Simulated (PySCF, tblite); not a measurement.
**(CF3)2C(OH)2: geometry, infrared bands and NMR shifts**

Wanted: the infrared bands and NMR shifts of (CF3)2C(OH)2 (`OC(O)(C(F)(F)F)C(F)(F)F`), by calculation.

The runs use tblite 0.8.0 and PySCF 2.14.0, with density-fitted response routines of our own; the level of theory stands in each step. All values are computed, except where a source is named. Atoms count from 0, in the outputs and in this text.

**The experiment to reproduce.**

From G. Saielli, R. Bini, A. Bagno, Computational 19F NMR. 2. Organic compounds, RSC Adv. 2014, ESI (exp. from Berger-Braun-Kalinowski 1994 and Everett 1995): 19F shift of F4, F5, F6, F8, F9, F10 against CFCl3 (phase not stated) -92.7 ppm.

The results are compared with them further down.

## (1) The molecule as given

13 atoms, charge 0, multiplicity 1; geometry from: force field or distance geometry start.

Bonds of the start (Å): O0–C1 1.38, C1–O2 1.39, C1–C3 1.50, C3–F4 1.41, C3–F5 1.39, C3–F6 1.37, C1–C7 1.52, C7–F8 1.41, C7–F9 1.36, C7–F10 1.39, O0–H11 1.00, O2–H12 0.99.

## (2) Geometry optimisation with GFN2-xTB

The job: settings as JSON, then the geometry in Å.

```
{"job": {"kind": "relax", "xc": "GFN2-xTB", "basis": "xTB"}, "charge": 0, "multiplicity": 1}
O      0.172700     0.495300    -1.542900
C      0.076000     0.230800    -0.194500
O     -0.002800     1.448500     0.477400
C     -1.158700    -0.557600     0.104800
F     -1.173700    -0.799600     1.489800
F     -1.146500    -1.814700    -0.494800
F     -2.304300     0.080700    -0.297700
C      1.312600    -0.445400     0.364300
F      1.519200    -1.671900    -0.293000
F      2.456800     0.268500     0.225700
F      1.049100    -0.683600     1.705200
H     -0.035400     1.444800    -1.759900
H     -0.769200     2.004600     0.197800
```

Started as:

```sh
$ OMP_NUM_THREADS=1 python probes_run.py task.json out
```

The driver reads the jobs from task.json and runs them one after another.

The log of the run:

```text
step      E/eV     max force
  0   -1195.67952    3.191
  1   -1196.19039    1.403
  2   -1196.29741    0.827
  3   -1196.33752    0.559
  4   -1196.35825    0.281
  5   -1196.36766    0.348
  6   -1196.38938    0.393
  7   -1196.40048    0.244
  8   -1196.40916    0.225
  9   -1196.41742    0.276
 10   -1196.42671    0.339
 11   -1196.43315    0.245
 12   -1196.43658    0.133
 13   -1196.43896    0.135
 14   -1196.44143    0.177
 15   -1196.44363    0.166
 16   -1196.44532    0.122
 17   -1196.44698    0.132
 18   -1196.44966    0.176
 19   -1196.45426    0.308
 20   -1196.46023    0.349
 21   -1196.46702    0.278
 22   -1196.47398    0.249
 23   -1196.47739    0.359
 24   -1196.48346    0.375
 25   -1196.48857    0.223
 26   -1196.49563    0.234
 27   -1196.50050    0.287
 28   -1196.50752    0.344
 29   -1196.51393    0.277
 30   -1196.51838    0.238
 31   -1196.52432    0.193
 32   -1196.53313    0.243
 33   -1196.54170    0.255
 34   -1196.54912    0.478
 35   -1196.55163    0.563
 36   -1196.55903    0.159
 37   -1196.56153    0.167
 38   -1196.56485    0.164
 39   -1196.56733    0.121
 40   -1196.56920    0.098
 41   -1196.57010    0.127
 42   -1196.57089    0.066
 43   -1196.57189    0.059
 44   -1196.57258    0.052
 45   -1196.57290    0.050
 46   -1196.57316    0.045
 47   -1196.57351    0.061
 48   -1196.57407    0.074
 49   -1196.57478    0.081
 50   -1196.57540    0.060
 51   -1196.57578    0.057
 52   -1196.57605    0.046
 53   -1196.57634    0.062
 54   -1196.57667    0.058
 55   -1196.57697    0.034
 56   -1196.57717    0.036
 57   -1196.57729    0.024
 58   -1196.57740    0.026
 59   -1196.57753    0.041
 60   -1196.57774    0.045
 61   -1196.57803    0.056
 62   -1196.57839    0.051
 63   -1196.57872    0.056
 64   -1196.57908    0.066
 65   -1196.57957    0.073
 66   -1196.58018    0.097
 67   -1196.58086    0.104
 68   -1196.58166    0.088
 69   -1196.58259    0.074
 70   -1196.58343    0.059
 71   -1196.58393    0.044
 72   -1196.58416    0.040
 73   -1196.58423    0.076
 74   -1196.58448    0.034
 75   -1196.58465    0.024
 76   -1196.58481    0.020
 77   -1196.58487    0.022
 78   -1196.58491    0.022
 79   -1196.58498    0.020
 80   -1196.58506    0.022
 81   -1196.58516    0.029
 82   -1196.58530    0.031
 83   -1196.58547    0.033
 84   -1196.58562    0.025
 85   -1196.58568    0.014
 86   -1196.58571    0.014
 87   -1196.58575    0.015
 88   -1196.58580    0.016
 89   -1196.58587    0.020
 90   -1196.58594    0.020
 91   -1196.58598    0.021
 92   -1196.58603    0.019
 93   -1196.58609    0.020
 94   -1196.58620    0.023
 95   -1196.58632    0.022
 96   -1196.58641    0.020
 97   -1196.58646    0.023
 98   -1196.58649    0.023
 99   -1196.58651    0.019
100   -1196.58652    0.013
101   -1196.58653    0.009
```

The steps of the relaxation: (not every step is listed)

```csv
step,energy from step 0 (eV),largest force (eV/Å)
0,0.0000,3.1910
1,-0.5109,1.4031
2,-0.6179,0.8274
3,-0.6580,0.5594
4,-0.6787,0.2812
5,-0.6881,0.3479
6,-0.7099,0.3927
7,-0.7210,0.2438
8,-0.7296,0.2249
16,-0.7658,0.1216
24,-0.8039,0.3751
32,-0.8536,0.2434
40,-0.8897,0.0975
48,-0.8945,0.0742
56,-0.8977,0.0361
64,-0.8996,0.0664
72,-0.9046,0.0397
80,-0.9055,0.0220
88,-0.9063,0.0164
96,-0.9069,0.0200
97,-0.9069,0.0233
98,-0.9070,0.0233
99,-0.9070,0.0190
100,-0.9070,0.0128
101,-0.9070,0.0095
```

Distances of close pairs at the start and the end, largest changes first:

```csv
bond,before (Å),after (Å),change (Å)
C7–F8,1.407,1.332,-0.075
C3–F4,1.406,1.332,-0.074
C3–F5,1.393,1.324,-0.069
C7–F10,1.387,1.324,-0.063
C1–C3,1.495,1.555,+0.060
C1–C7,1.516,1.555,+0.039
C3–F6,1.372,1.339,-0.033
O0–H11,0.996,0.970,-0.026
```

The final coordinates are the input of the step that follows.

## (3) Harmonic vibrations with GFN2-xTB

The job: settings as JSON, then the geometry in Å.

```
{"job": {"kind": "ir", "xc": "GFN2-xTB", "basis": "xTB"}, "charge": 0, "multiplicity": 1}
O      0.025402     0.516915    -1.513580
C     -0.016262     0.316163    -0.148776
O     -0.124783     1.483525     0.579257
C     -1.238589    -0.611879     0.102146
F     -1.241126    -1.103439     1.339942
F     -1.294593    -1.629304    -0.743683
F     -2.362176     0.102279    -0.039434
C      1.287160    -0.369117     0.350530
F      1.380259    -1.626338    -0.078805
F      2.341451     0.293720    -0.140924
F      1.391599    -0.377092     1.670705
H      0.794162     1.052111    -1.764757
H     -0.946894     1.952941     0.369652
```

The log of the run:

```text
mode    cm-1     km/mol
  1      37.6      0.01
  2      59.3      0.91
  3     120.7      2.13
  4     182.3      1.15
  5     199.9      0.38
  6     240.1      6.66
  7     306.5      6.98
  8     308.1     83.38
  9     324.8      8.50
 10     334.3     76.05
 11     345.6     28.31
 12     418.3     25.83
 13     421.8     96.07
 14     474.0     23.16
 15     493.4     95.08
 16     504.0      3.09
 17     575.3      7.76
 18     615.8     58.04
 19     639.9     68.48
 20     730.9      0.24
 21     890.0     86.69
 22    1069.2    161.60
 23    1077.2    219.69
 24    1108.3    302.96
 25    1122.8     85.89
 26    1123.7    154.01
 27    1140.0     94.02
 28    1160.2    777.13
 29    1181.3     54.11
 30    1254.1     19.28
 31    1305.2    162.50
 32    3452.5     73.22
 33    3455.6     46.90
```

Which atoms move in the most intense modes:

```csv
cm⁻¹,km/mol,atoms
422,96.1,"H11 31 %, H12 28 %"
493,95.1,"F4 12 %, F8 12 %, F6 11 %, F9 11 %"
1069,161.6,"C1 26 %, O0 16 %, O2 16 %, C7 12 %"
1077,219.7,"C3 35 %, C7 35 %"
1108,303.0,"C7 36 %, C3 36 %"
1124,154.0,"C3 21 %, C7 20 %, C1 17 %, H12 11 %"
1160,777.1,"C1 25 %, C7 22 %, C3 22 %"
1305,162.5,"C1 36 %, H11 22 %, H12 21 %"
```

## (4) Nuclear shieldings: PBE0/pcSseg-1

The job, as its differences from that of step 3:

```diff
@@ -1,2 +1,2 @@
-{"job": {"kind": "ir", "xc": "GFN2-xTB", "basis": "xTB"}, "charge": 0, "multiplicity": 1}
+{"job": {"kind": "nmr", "xc": "PBE0", "basis": "pcSseg-1"}, "charge": 0, "multiplicity": 1}
 O      0.025402     0.516915    -1.513580
```

With the program's defaults for keys left out, this is: GIAO PBE0/pcSseg-1 NMR shielding, non-relativistic, gas phase.

The log of the run:

```text
coarse grid: 13192 points
cycle   1  E = -863.6573746301  dE =  2.193e+00  |g| = 1.460e+00  |ddm| = 3.242e+00
cycle   2  E = -863.2037627112  dE =  4.536e-01  |g| = 2.279e+00  |ddm| = 2.027e+00
cycle   3  E = -864.0090692365  dE = -8.053e-01  |g| = 9.207e-02  |ddm| = 1.291e+00
cycle   4  E = -864.0101614874  dE = -1.092e-03  |g| = 5.403e-02  |ddm| = 1.146e-01
cycle   5  E = -864.0106882424  dE = -5.268e-04  |g| = 1.227e-02  |ddm| = 4.342e-02
cycle   6  E = -864.0107102854  dE = -2.204e-05  |g| = 3.132e-03  |ddm| = 8.006e-03
cycle   7  E = -864.0107118541  dE = -1.569e-06  |g| = 6.402e-04  |ddm| = 2.167e-03
final grid: 136408 points
cycle   8  E = -864.1315392513  dE = -6.361e-05  |g| = 1.021e-02  |ddm| = 2.621e-02
cycle   9  E = -864.1315215910  dE =  1.766e-05  |g| = 1.468e-02  |ddm| = 1.429e-02
cycle  10  E = -864.1315565859  dE = -3.499e-05  |g| = 4.097e-04  |ddm| = 8.230e-03
cycle  11  E = -864.1315565974  dE = -1.144e-08  |g| = 2.947e-04  |ddm| = 4.263e-04
cycle  12  E = -864.1315566091  dE = -1.172e-08  |g| = 5.093e-05  |ddm| = 1.802e-04
cycle  13  E = -864.1315566095  dE = -4.404e-10  |g| = 1.132e-05  |ddm| = 3.930e-05
converged SCF energy = -864.1315566095

GIAO shielding tensors (ppm)
atom      isotropic    diamagn.    paramagn.     s11        s22        s33       span
  0 O      248.830     388.692    -139.862    201.332    258.453    286.704     85.372
  1 C       91.487     242.478    -150.991     71.041    100.593    102.828     31.788
  2 O      249.052     388.712    -139.660    202.320    257.891    286.946     84.626
  3 C       57.414     240.216    -182.802     50.978     59.401     61.863     10.884
  4 F      266.114     472.143    -206.029    192.040    263.651    342.651    150.611
  5 F      265.397     471.163    -205.767    190.320    272.238    333.633    143.313
  6 F      274.042     471.535    -197.493    194.363    272.087    355.677    161.313
  7 C       57.415     240.252    -182.836     50.992     59.378     61.876     10.884
  8 F      266.231     472.137    -205.906    192.169    263.787    342.738    150.568
  9 F      274.102     471.536    -197.435    194.530    272.016    355.759    161.229
 10 F      265.483     471.193    -205.710    190.444    272.303    333.701    143.258
 11 H       28.622      30.976      -2.354     20.690     25.391     39.783     19.093
 12 H       28.610      30.993      -2.384     20.655     25.389     39.785     19.129
```

Run time: 35 s. Hardware: 1 thread, shared host.

Shifts follow as δ = σ(reference) − σ, with reference shieldings (ppm) from runs at the same level and on the same kind of geometry: 1H TMS 31.72, 13C TMS 186.9, 19F CFCl3 170.9, 17O H2O 336.1. The references are single molecules in the gas phase, so shifts against H2O, NH3, PH3, H3PO4 or CFCl3 are not on the usual liquid scales and can be off by tens of ppm. Atoms listed in one row are averaged.

```csv
atoms,environment,σ (ppm),δ (ppm),δ scaled to CDCl3,measured
"C3, C7",CF3 carbon,57.4,129.5,124.5,–
C1,sp3 carbon bearing two oxygens,91.5,95.4,91.2,–
"H11, H12",hydrogen on an alcohol oxygen,28.62,3.10,–,–
"O0, O2",alcohol oxygen,248.9,87.1,–,–
"F4, F5, F6, F8, F9, F10",fluorine of a CF3 group,268.6,-97.6,–,-92.7
```

The scaled column applies a straight-line fit of computed shieldings to shifts measured in CDCl3, and one for carbons that bear F (root-mean-square error 0.16 ppm for H, 1.9 ppm for C).

Sources of the measured values: G. Saielli, R. Bini, A. Bagno, Computational 19F NMR. 2. Organic compounds, RSC Adv. 2014, ESI (exp. from Berger-Braun-Kalinowski 1994 and Everett 1995), against CFCl3.

The run also stored atomic charges by several schemes (e):

```csv
atoms,Mulliken,IAO,Hirshfeld,ESP fit
"O0, O2",-0.40,-0.52,-0.22,-0.53
C1,0.07,0.32,0.10,0.09
"C3, C7",0.88,0.79,0.24,0.47
"F4, F5, F6, F8, F9, F10",-0.25,-0.27,-0.08,-0.14
```

Mayer bond orders: O0–C1 1.03, C1–O2 1.03, C1–C3 0.87, C3–F4 1.03, C3–F5 1.05, C3–F6 0.99, C1–C7 0.87, C7–F8 1.03, C7–F9 0.99, C7–F10 1.05.

The fields below are evaluated on a grid from the run's orbitals.

Frontier orbitals at PBE0/pcSseg-1, with the share of their density that lies nearest to each atom:

```csv
orbital,energy (eV),lies on
HOMO,-9.58,"O0, O2 about 37 % each"
LUMO,0.79,"H11, H12 about 31 % each; O0, O2 about 9 % each"
```

ELF in a plane through or near 5 of the atoms.

Values, 10 rows by 14 columns:
```
0.00 0.00 0.00 0.00 0.00 0.00 0.00 0.00 0.00 0.00 0.00 0.00 0.00 0.00
0.00 0.00 0.00 0.00 0.00 0.00 0.00 0.00 0.00 0.00 0.00 0.00 0.00 0.00
0.00 0.00 0.00 0.00 0.00 0.00 0.01 0.01 0.00 0.00 0.00 0.00 0.00 0.00
0.00 0.00 0.00 0.12 0.12 0.01 0.06 0.08 0.04 0.01 0.21 0.05 0.00 0.00
0.00 0.00 0.16 0.78 0.86 0.07 0.42 0.24 0.24 0.37 0.88 0.58 0.05 0.00
0.00 0.00 0.36 0.85 0.77 0.21 0.95 0.71 0.73 0.42 0.79 0.75 0.12 0.00
0.00 0.00 0.01 0.03 0.17 0.64 0.23 0.03 0.44 0.53 0.05 0.03 0.00 0.00
0.00 0.00 0.00 0.02 0.31 0.54 0.26 0.02 0.42 0.48 0.18 0.00 0.00 0.00
0.00 0.00 0.00 0.00 0.03 0.08 0.02 0.00 0.06 0.07 0.01 0.00 0.00 0.00
0.00 0.00 0.00 0.00 0.00 0.00 0.00 0.00 0.00 0.00 0.00 0.00 0.00 0.00
```
The map spans 9.9 Å across and 8.5 Å up, centred on the molecule. Atoms in the plane (x, y in Å): C1 (0.0, 0.3), C3 (1.3, -0.5), F6 (2.4, 0.2), C7 (-1.3, -0.5), F9 (-2.4, 0.2).

On the surface of density 0.002 e/bohr³ the electrostatic potential runs, from the 1st to the 99th percentile, from -0.86 V near O0 to 2.80 V near H11.

## (5) Outcome

| quantity | value |
| --- | --- |
| strongest single infrared mode (GFN2-xTB) | 1160 cm⁻¹, 777 km/mol |
| zero-point energy (GFN2-xTB) | 38.1 kcal/mol |
| 13C shifts against TMS (PBE0/pcSseg-1, means over atoms taken as alike) | 129.5, 95.4 ppm |
| 1H shifts against TMS (PBE0/pcSseg-1, means over atoms taken as alike) | 3.10 ppm |
| 17O shifts against H2O (PBE0/pcSseg-1, means over atoms taken as alike) | 87.1 ppm |
| 19F shifts against CFCl3 (PBE0/pcSseg-1, means over atoms taken as alike) | -97.6 ppm |
| measured, and computed on the same scale | F4 δ -92.7, -97.6 ppm |
| surface potential, 1st and 99th percentile | -0.86 V and 2.80 V |

**Reading.** Over 101 steps the energy fell by 0.907 eV; of the close pairs, C7–F8 changed most, 1.407 to 1.332 Å. All 33 modes are real, so the xTB geometry is a minimum. The strongest single mode, at 1160 cm⁻¹, has its largest shares on C1, C7 and C3 (the list is cut at 3 atoms). GFN2-xTB is a fitted tight-binding method: band positions and strengths are rough. Its intensities can rank the bands wrongly. At PBE0/pcSseg-1: Shielding is most anisotropic at F4, F5, F6, F8, F9, F10 (span 152 ppm, paramagnetic term -203 ppm). The one measured 19F shift is missed by -4.9 ppm (computed less measured, unscaled). Vibration, temperature and solvent are missing from the calculation, and it holds one conformer, so part of the miss against the measured shifts is not the functional's.
